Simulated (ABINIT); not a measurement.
# NaSe (Fm-3m) in ABINIT: reference runs

How does NaSe come out in PBE? The cell is run as given and disturbed.

All numbers are computed with ABINIT 10.8.3 (patched build); they aren't measurements. Logs are shortened: lines on timing, memory, paths and dates and some standing lists are left out, and cuts for length are marked. The log counts tension as positive stress, the text compression.

## Step 1: The structure

It takes space group Fm-3m (No. 225, cubic). Conventional cell: a = 5.987 Å, b = 5.987 Å, c = 5.987 Å, α = 90.00°, β = 90.00°, γ = 90.00°. Se (site symmetry m-3m) is surrounded by 6 Na at 2.99 Å. Na (site symmetry m-3m) has 6 Se at 2.99 Å as nearest neighbours.

The cell comes from a database or a generator and needn't be the stable form of this composition.

## Step 2: Single point, PBE

Input file run.abi:

```
# Pseudopotentials
pp_dirpath "./"
pseudos "Se.GGA_PBE-JTH.xml, Na.GGA_PBE-JTH.xml"

# Structure
structure "poscar:POSCAR"
natom 2

# Plane-wave basis
ecut 40.0
pawecutdg 62.0
pawxcdev 0

# k points
kptopt 1
ngkpt 8 8 8
nshiftk 1
shiftk 0.0 0.0 0.0

# Exchange and correlation
ixc 11

# Bands and occupations
nband 12
occopt 3
tsmear 0.05 eV

# SCF cycle
nstep 100
tolvrs 1.0e-9

# Output
iomode 3
prtwf 0
prteig 0
prtebands 0
enunit 1
prtden 1
prtvha 1
prtvclmb 1
prtpot 1
```

Input file POSCAR:

```
NaSe
1.0
    0.0000000000      2.9932610000      2.9932610000
    2.9932610000      0.0000000000      2.9932610000
    2.9932610000      2.9932610000      0.0000000000
Se Na
1 1
Direct
    0.5000000000      0.5000000000      0.5000000000  Se
    0.0000000000      0.0000000000      0.0000000000  Na
```

Potentials or basis: JTH PAW PBE v2.0.

Command:

```console
abinit run.abi > log 2>&1
```

run.abo:

```text
.Version 10.8.3 of ABINIT
 Symmetries : space group Fm -3 m (#225); Bravais cF (face-center cubic)
================================================================================
 Values of the parameters that define the memory need of the present run
     intxc =       0    ionmov =       0      iscf =      17    lmnmax =       8
     lnmax =       4     mgfft =      48  mpssoang =       2    mqgrid =    3001
     natom =       2  nloc_mem =       2    nspden =       1   nspinor =       1
    nsppol =       1      nsym =      48    n1xccc =       1    ntypat =       2
    occopt =       3   xclevel =       2
       mpw =        4405          nfft =      110592          nkpt =          29
 PAW method is used; the additional fine FFT grid is defined by:
   mgfftf=        60    nfftf =    216000
================================================================================
================================================================================

--------------------------------------------------------------------------------
------------- Echo of variables that govern the present computation ------------
--------------------------------------------------------------------------------
 -outvars: echo values of preprocessed input variables --------
            acell      1.0000000000E+00  1.0000000000E+00  1.0000000000E+00 Bohr
              amu      7.89600000E+01  2.29897680E+01
             ecut      4.00000000E+01 Hartree
           enunit           1
              ixc          11
         kptrlatt        8    0    0      0    8    0      0    0    8
          kptrlen      6.39953531E+01
            natom           2
            nband          12
            ngfft          48      48      48
          ngfftdg          60      60      60
             nkpt          29
            nstep         100
             nsym          48
           ntypat           2
           occopt           3
        pawecutdg      6.20000000E+01 Hartree
         pawxcdev           0
        prtebands           0
           prteig           0
           prtpot           1
         prtvclmb           1
           prtvha           1
            prtwf           0
            rprim      0.0000000000E+00  5.6564435134E+00  5.6564435134E+00
                       5.6564435134E+00  0.0000000000E+00  5.6564435134E+00
                       5.6564435134E+00  5.6564435134E+00  0.0000000000E+00
          spgroup         225
           tolvrs      1.00000000E-09
           tsmear      1.83746611E-03 Hartree
            typat      1  2
           useylm           1
           xangst      2.9932610000E+00  2.9932610000E+00  2.9932610000E+00
                       0.0000000000E+00  0.0000000000E+00  0.0000000000E+00
            xcart      5.6564435134E+00  5.6564435134E+00  5.6564435134E+00
                       0.0000000000E+00  0.0000000000E+00  0.0000000000E+00
             xred      5.0000000000E-01  5.0000000000E-01  5.0000000000E-01
                       0.0000000000E+00  0.0000000000E+00  0.0000000000E+00
            znucl       34.00000   11.00000

================================================================================

 chkinp: Checking input parameters for consistency.

================================================================================
== DATASET  1 ==================================================================

--- !DatasetInfo
iteration_state: {dtset: 1, }
dimensions: {natom: 2, nkpt: 29, mband: 12, nsppol: 1, nspinor: 1, nspden: 1, mpw: 4405, }
cutoff_energies: {ecut:  40.0, pawecutdg:  62.0, }
electrons: {nelect:   1.50000000E+01, charge:   0.00000000E+00, occopt:   3.00000000E+00, tsmear:   1.83746611E-03, }
meta: {optdriver: 0, ionmov: 0, optcell: 0, iscf: 17, paral_kgb: 0, }
...

 Exchange-correlation functional for the present dataset will be:
  GGA: Perdew-Burke-Ernzerhof functional - ixc=11
  J.P.Perdew, K.Burke, M.Ernzerhof, PRL 77, 3865 (1996)

 Real(R)+Recip(G) space primitive vectors, cartesian coordinates (Bohr,Bohr^-1):
 R(1)=  0.0000000  5.6564435  5.6564435  G(1)= -0.0883948  0.0883948  0.0883948
 R(2)=  5.6564435  0.0000000  5.6564435  G(2)=  0.0883948 -0.0883948  0.0883948
 R(3)=  5.6564435  5.6564435  0.0000000  G(3)=  0.0883948  0.0883948 -0.0883948
 Unit cell volume ucvol=  3.6195982E+02 bohr^3
 Angles (23,13,12)=  6.00000000E+01  6.00000000E+01  6.00000000E+01 degrees

 Coarse grid specifications (used for wave-functions):

 getcut: wavevector=  0.0000  0.0000  0.0000  ngfft=  48  48  48
         ecut(hartree)=     40.000   => boxcut(ratio)=   2.10760

 Fine grid specifications (used for densities):

 getcut: wavevector=  0.0000  0.0000  0.0000  ngfft=  60  60  60
         ecut(hartree)=     62.000   => boxcut(ratio)=   2.11608

--- Pseudopotential description ------------------------------------------------
- pspini: atom type   1  psp file is ./Se.GGA_PBE-JTH.xml
 Pseudopotential format is: paw10
 basis_size (lnmax)=  4 (lmn_size=  8), orbitals=   0   0   1   1
 Spheres core radius: rc_sph= 2.21132333
 Shapefunction is BESSEL type: shapef(r,l)=aa(1,l)*jl(q(1,l)*r)+aa(2,l)*jl(q(2,l)*r)
 Radius for shape functions =  2.00656599
 Compensation charge density is not taken into account in XC energy/potential

- pspini: atom type   2  psp file is ./Na.GGA_PBE-JTH.xml
 Pseudopotential format is: paw10
 basis_size (lnmax)=  4 (lmn_size=  8), orbitals=   0   0   1   1
 Spheres core radius: rc_sph= 1.60198715
 Shapefunction is SIN type: shapef(r)=[sin(pi*r/rshp)/(pi*r/rshp)]**2
 Radius for shape functions =  1.40530451
 Compensation charge density is not taken into account in XC energy/potential

   7.39478366E+02                                ecore*ucvol(ha*bohr**3)
--------------------------------------------------------------------------------

================================================================================

--- !BeginCycle
iteration_state: {dtset: 1, }
solver: {iscf: 17, nstep: 100, nline: 4, wfoptalg: 10, }
tolerances: {tolvrs: 1.00E-09, }
...

     iter   Etot(hartree)      deltaE(h)  residm     nres2
 ETOT  1  -57.623462772954    -5.762E+01 2.634E-01 8.268E-01
 ETOT  2  -57.719865785993    -9.640E-02 6.052E-03 3.584E-01
 ETOT  3  -57.719605419720     2.604E-04 2.990E-04 9.076E-02
 ETOT  4  -57.719598943982     6.476E-06 9.723E-05 5.334E-03
 ETOT  5  -57.719609590980    -1.065E-05 6.665E-06 2.033E-04
 ETOT  6  -57.719609651620    -6.064E-08 1.493E-06 9.651E-06
 ETOT  7  -57.719609646137     5.483E-09 1.681E-07 6.462E-07
 ETOT  8  -57.719609645890     2.470E-10 2.171E-08 6.991E-08
 ETOT  9  -57.719609646112    -2.215E-10 4.569E-09 4.745E-09
 ETOT 10  -57.719609646130    -1.847E-11 1.618E-09 4.189E-10

 At SCF step   10       nres2   =  4.19E-10 < tolvrs=  1.00E-09 =>converged.

 Cartesian components of stress tensor (hartree/bohr^3)
  sigma(1 1)=  1.41547740E-05  sigma(3 2)=  0.00000000E+00
  sigma(2 2)=  1.41547740E-05  sigma(3 1)=  0.00000000E+00
  sigma(3 3)=  1.41547740E-05  sigma(2 1)=  0.00000000E+00

--- !ResultsGS
iteration_state: {dtset: 1, }
comment   : Summary of ground state results
lattice_vectors:
- [  0.0000000,   5.6564435,   5.6564435, ]
- [  5.6564435,   0.0000000,   5.6564435, ]
- [  5.6564435,   5.6564435,   0.0000000, ]
lattice_lengths: [   7.99942,    7.99942,    7.99942, ]
lattice_angles: [ 60.000,  60.000,  60.000, ] # degrees, (23, 13, 12)
lattice_volume:   3.6195982E+02
convergence: {deltae: -1.847E-11, res2:  4.189E-10, residm:  1.618E-09, diffor: null, }
etotal    :  -5.77196096E+01
entropy   :   0.00000000E+00
fermie    :  -5.86800222E-02
cartesian_stress_tensor: # hartree/bohr^3
- [  1.41547740E-05,   0.00000000E+00,   0.00000000E+00, ]
- [  0.00000000E+00,   1.41547740E-05,   0.00000000E+00, ]
- [  0.00000000E+00,   0.00000000E+00,   1.41547740E-05, ]
pressure_GPa:  -4.1645E-01
xred      :
- [  5.0000E-01,   5.0000E-01,   5.0000E-01, Se]
- [  0.0000E+00,   0.0000E+00,   0.0000E+00, Na]
cartesian_forces: # hartree/bohr
- [ -0.00000000E+00,  -0.00000000E+00,  -0.00000000E+00, ]
- [ -0.00000000E+00,  -0.00000000E+00,  -0.00000000E+00, ]
force_length_stats: {min:   0.00000000E+00, max:   0.00000000E+00, mean:   0.00000000E+00, }
...

 Integrated electronic density in atomic spheres:
 ------------------------------------------------
 Atom  Sphere_radius  Integrated_density
    1        2.21132          3.83907622
    2        1.60199          7.61812922

================================================================================

 ----iterations are completed or convergence reached----

 Mean square residual over all n,k,spin=   71.303E-13; max=  16.178E-10
 reduced coordinates (array xred) for    2 atoms
       0.500000000000      0.500000000000      0.500000000000
       0.000000000000      0.000000000000      0.000000000000
 rms dE/dt=  0.0000E+00; max dE/dt=  0.0000E+00; dE/dt below (all hartree)
    1       0.000000000000      0.000000000000      0.000000000000
    2       0.000000000000      0.000000000000      0.000000000000

 cartesian coordinates (angstrom) at end:
    1      2.99326100000000     2.99326100000000     2.99326100000000
    2      0.00000000000000     0.00000000000000     0.00000000000000

 cartesian forces (hartree/bohr) at end:
    1     -0.00000000000000    -0.00000000000000    -0.00000000000000
    2     -0.00000000000000    -0.00000000000000    -0.00000000000000
 frms,max,avg= 0.0000000E+00 0.0000000E+00   0.000E+00  0.000E+00  0.000E+00 h/b

 cartesian forces (eV/Angstrom) at end:
    1     -0.00000000000000    -0.00000000000000    -0.00000000000000
    2     -0.00000000000000    -0.00000000000000    -0.00000000000000
 frms,max,avg= 0.0000000E+00 0.0000000E+00   0.000E+00  0.000E+00  0.000E+00 e/A
 length scales=  1.000000000000  1.000000000000  1.000000000000 bohr
              =  0.529177210544  0.529177210544  0.529177210544 angstroms
 Fermi (or HOMO) energy (eV) =  -1.59676   Average Vxc (eV)=  -8.16011
 Eigenvalues (   eV  ) for nkpt=  29  k points:
 kpt#   1, nband= 12, wtk=  0.00195, kpt=  0.0000  0.0000  0.0000 (reduced coord)
 -51.87732  -23.79466  -23.79466  -23.79466  -12.98343   -1.15829   -1.15829   -1.15829
   2.26289    7.25888    7.25888    7.25888
 prteigrs : prtvol=0 or 1, do not print more k-points.

--- !EnergyTerms
iteration_state     : {dtset: 1, }
comment             : Components of total free energy in Hartree
kinetic             :  1.24272092267037E+01
hartree             :  1.92128160906528E+01
xc                  : -8.96961883885388E+00
Ewald energy        : -2.89103927534044E+01
psp_core            :  2.04298469688093E+00
local_psp           : -4.23042421171548E+01
PAW spherical_terms : -1.12172678610983E+01
internal            : -5.77185115562740E+01
'-kT*entropy'       : -1.10391062907611E-03
total_energy        : -5.77196154669031E+01
total_energy_eV     : -1.57063075043940E+03
...

--- !EnergyTermsDC
iteration_state     : {dtset: 1, }
comment             : '"Double-counting" decomposition of free energy'
band_energy         : -1.04459343821414E+01
Ewald energy        : -2.89103927534044E+01
psp_core            :  2.04298469688093E+00
xc_dc               : -2.11704571689058E+01
PAW spherical_terms :  7.65293872069408E-01
internal            : -5.77185057355014E+01
'-kT*entropy'       : -1.10391062907611E-03
total_energy_dc     : -5.77196096461304E+01
total_energy_dc_eV  : -1.57063059204811E+03
...

--- !EnergyTermsWithPAWCore
iteration_state     : {dtset: 1, }
comment             : 'Components of total free energy, including PAW core contributions'
Total energy        : -2.59255622549666E+03
Total energy DC     : -2.59255621967589E+03
Total energy (eV)   : -7.05470488164122E+04
Total energy DC (eV): -7.05470486580209E+04
...

 Cartesian components of stress tensor (hartree/bohr^3)
  sigma(1 1)=  1.41547740E-05  sigma(3 2)=  0.00000000E+00
  sigma(2 2)=  1.41547740E-05  sigma(3 1)=  0.00000000E+00
  sigma(3 3)=  1.41547740E-05  sigma(2 1)=  0.00000000E+00

-Cartesian components of stress tensor (GPa)         [Pressure= -4.1645E-01 GPa]
- sigma(1 1)=  4.16447829E-01  sigma(3 2)=  0.00000000E+00
- sigma(2 2)=  4.16447829E-01  sigma(3 1)=  0.00000000E+00
- sigma(3 3)=  4.16447829E-01  sigma(2 1)=  0.00000000E+00

== END DATASET(S) ==============================================================
================================================================================

 -outvars: echo values of variables after computation  --------
            acell      1.0000000000E+00  1.0000000000E+00  1.0000000000E+00 Bohr
           etotal     -5.7719609646E+01
            fcart     -0.0000000000E+00 -0.0000000000E+00 -0.0000000000E+00
                      -0.0000000000E+00 -0.0000000000E+00 -0.0000000000E+00
            rprim      0.0000000000E+00  5.6564435134E+00  5.6564435134E+00
                       5.6564435134E+00  0.0000000000E+00  5.6564435134E+00
                       5.6564435134E+00  5.6564435134E+00  0.0000000000E+00
           strten      1.4154774019E-05  1.4154774019E-05  1.4154774019E-05
                       0.0000000000E+00  0.0000000000E+00  0.0000000000E+00
           xangst      2.9932610000E+00  2.9932610000E+00  2.9932610000E+00
                       0.0000000000E+00  0.0000000000E+00  0.0000000000E+00
             xred      5.0000000000E-01  5.0000000000E-01  5.0000000000E-01
                       0.0000000000E+00  0.0000000000E+00  0.0000000000E+00
 Calculation completed.
```

It took 35 s on 1 thread of Arm Neoverse V2, shared host; peak memory 0.19 GiB.

What came out:

| Quantity | Value |
| --- | --- |
| Free energy | -1570.6306 eV |
| Pressure | -0.4 GPa |
| Band gap on the k mesh | none (metal or under the smearing width) |
| Valence electrons inside the program's atomic spheres | Se 3.84; Na 7.62 |

[end of part 1 of 2]
